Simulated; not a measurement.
**HfTa4F: what a guessed cell relaxes into**

Where does this trial cell of HfTa4F go when cell and atoms are let free?

Program: an electronic-structure code. Level of theory: DFT PBE, scalar-relativistic, plane waves, PAW. These are calculated values, not measurements.

1 further run of the same task is left out (it didn't finish).

### Step 1. The system as given

Symmetry: F-43m, No. 216, cubic system. Conventional cell: a = 7.089 Å, b = 7.089 Å, c = 7.089 Å, α = 90.00°, β = 90.00°, γ = 90.00°. Around Hf (site symmetry -43m) lie 12 Ta at 2.94 Å and 4 F at 3.07 Å. Around Ta (site symmetry 3m) lie 6 Ta at 2.49 to 2.52 Å and 3 Hf at 2.94 Å and 3 F at 2.94 Å. Around F (site symmetry -43m) lie 12 Ta at 2.94 Å and 4 Hf at 3.07 Å.

As a file:

```cif
data_structure
_symmetry_space_group_name_H-M 'F-43m'
_symmetry_Int_Tables_number 216
_cell_length_a 7.0892
_cell_length_b 7.0892
_cell_length_c 7.0892
_cell_angle_alpha 90.000
_cell_angle_beta 90.000
_cell_angle_gamma 90.000
_cell_volume 356.28
loop_
_atom_site_label
_atom_site_type_symbol
_atom_site_symmetry_multiplicity
_atom_site_Wyckoff_symbol
_atom_site_fract_x
_atom_site_fract_y
_atom_site_fract_z
_atom_site_occupancy
Hf1 Hf 4 a 0.00000 0.00000 0.00000 1
Ta1 Ta 16 e 0.12588 0.37412 0.87412 1
F1 F 4 c 0.25000 0.25000 0.25000 1
```

The cell is invented: species swapped into a database cell of HoCdCu4 (F-43m, No. 216), with F on the Ho sites, Hf on the Cd sites and Ta on the Cu sites. Lengths come from tabulated atomic sizes and are only a guess.

### Step 2. Probe: one point on a coarse mesh

Input file input.yaml:

```yaml
crystal:
  lattice:
    - [0.0, 3.54458473, 3.54458473]
    - [3.54458473, 0.0, 3.54458473]
    - [3.54458473, 3.54458473, 0.0]
  atoms:
    - { symbol: Hf, position: [0.0, 0.0, 0.0] }
    - { symbol: Ta, position: [0.37412463, 0.87762612, 0.37412463] }
    - { symbol: Ta, position: [0.37412463, 0.37412463, 0.87762612] }
    - { symbol: Ta, position: [0.87762612, 0.37412463, 0.37412463] }
    - { symbol: Ta, position: [0.37412463, 0.37412463, 0.37412463] }
    - { symbol: F, position: [0.75, 0.75, 0.75] }
basis:
  ecutwfc: 420
kpoints:
  mp_grid: { grid: [4, 4, 4] }
hamiltonian:
  xc: pbe
scf:
  occupations: { method: gaussian, width: 0.1 }
  lower_state_search: "off"
output:
  forces: true
  stress: true
  eigenvalues: true
```

On the command line:

```sh
> dft run input.yaml --threads 1 --pin off --max-ram 2560MiB --backend cpu --events-out ev --progress --plain --runs-dir out
```

The log of the run, cut to the lines that bear on the results:

```text
[...]
SCF converged after 9 iterations
Free energy (F): -56247.757214 eV
[...]
E sigma→0 (E₀):  -56247.737699 eV
Entropy (-TS):   -0.039032 eV (-6.505 meV/atom)
Fermi energy:    21.301164 eV
[...]
--- Forces (eV/Å), atoms counted from 1 ---
  atom   1  Hf    -0.00000000     0.00000000    -0.00000000
  atom   2  Ta    -0.17518974     0.17518974    -0.17518974
  atom   3  Ta    -0.17518974    -0.17518974     0.17518974
  atom   4  Ta     0.17518974    -0.17518974    -0.17518974
  atom   5  Ta     0.17518974     0.17518974     0.17518974
  atom   6  F      0.00000000    -0.00000000     0.00000000
[...]
--- Stress (GPa, compression-positive) ---
       65.207267      -0.000000       0.000000
        0.000000      65.207267      -0.000000
        0.000000      -0.000000      65.207267
  P = ⅓ Tr σ = 65.2073 GPa (652.073 kbar)
--- Band table (eV; the first three rows and the last of 8) ---
[...]
```

Wall time 4.6 s (1 thread of Arm Neoverse V1, shared host); peak memory 0.34 GiB.

From the probe: pressure 65.2 GPa, largest force 0.30 eV/Å, gap on this mesh none (metal). A cheap, loose relaxation comes first.

### Step 3. Spin check on a coarse mesh

Input file input.yaml:

```yaml
crystal:
  lattice:
    - [0.0, 3.54458473, 3.54458473]
    - [3.54458473, 0.0, 3.54458473]
    - [3.54458473, 3.54458473, 0.0]
  atoms:
    - { symbol: Hf, position: [0.0, 0.0, 0.0] }
    - { symbol: Ta, position: [0.37412463, 0.87762612, 0.37412463], spin: 1.0 }
    - { symbol: Ta, position: [0.37412463, 0.37412463, 0.87762612], spin: 1.0 }
    - { symbol: Ta, position: [0.87762612, 0.37412463, 0.37412463], spin: 1.0 }
    - { symbol: Ta, position: [0.37412463, 0.37412463, 0.37412463], spin: 1.0 }
    - { symbol: F, position: [0.75, 0.75, 0.75] }
basis:
  ecutwfc: 420
kpoints:
  mp_grid: { grid: [4, 4, 4] }
hamiltonian:
  xc: pbe
scf:
  occupations: { method: gaussian, width: 0.1 }
  lower_state_search: "off"
output:
  forces: true
  stress: true
  eigenvalues: true
  populations: true
magnetization:
  spin_polarized: true
```

On the command line:

```sh
> dft run input.yaml --threads 1 --pin off --max-ram 2560MiB --backend cpu --events-out ev --progress --plain --runs-dir out
```

The log of the run, cut to the lines that bear on the results:

```text
[...]
SCF converged after 17 iterations
Magnetization: 0.0000 μB (42.5000 up, 42.5000 down)
Absolute magnetization: 0.0000 μB (∫|ρ↑−ρ↓|, with the PAW one-centre terms)
Spin contamination: 0.0000 ħ² per cell (⟨S²⟩ above its minimum at these occupations)
[...]
        0.000000      -0.000000      65.207320
  P = ⅓ Tr σ = 65.2073 GPa (652.073 kbar)
--- Band table (eV; the first three rows and the last of 16) ---
[...]
--- Löwdin populations: 6 sites ---
  site symbol       q [e]    m [muB]
     0     Hf     25.6778     0.0000
     1     Ta     12.9091     0.0000
     2     Ta     12.9091     0.0000
     3     Ta     12.9091     0.0000
     4     Ta     12.9091     0.0000
     5      F      7.4568     0.0000
  spilling = 0.002696 (of n_electrons = 85.000000)
```

Run time: 18 s. Hardware: 1 thread of Arm Neoverse V1, shared host; peak memory 0.38 GiB.

Site by site:

| atom | Löwdin electrons |
| --- | --- |
| Hf1 | 25.68 |
| Ta2 | 12.91 |
| Ta3 | 12.91 |
| Ta4 | 12.91 |
| Ta5 | 12.91 |
| F6 | 7.46 |

The Löwdin counts miss 0.23 of the 85 electrons, which the atomic orbitals do not span, so they are no charges.

The same cell is solved with trial moments on Ta. The largest site moment that stays is 0.00 μB and the cell's total 0.00 μB. The workflow keeps spin only above 0.25 μB on a site, so the next run goes without spin.

[end of part 1 of 3]
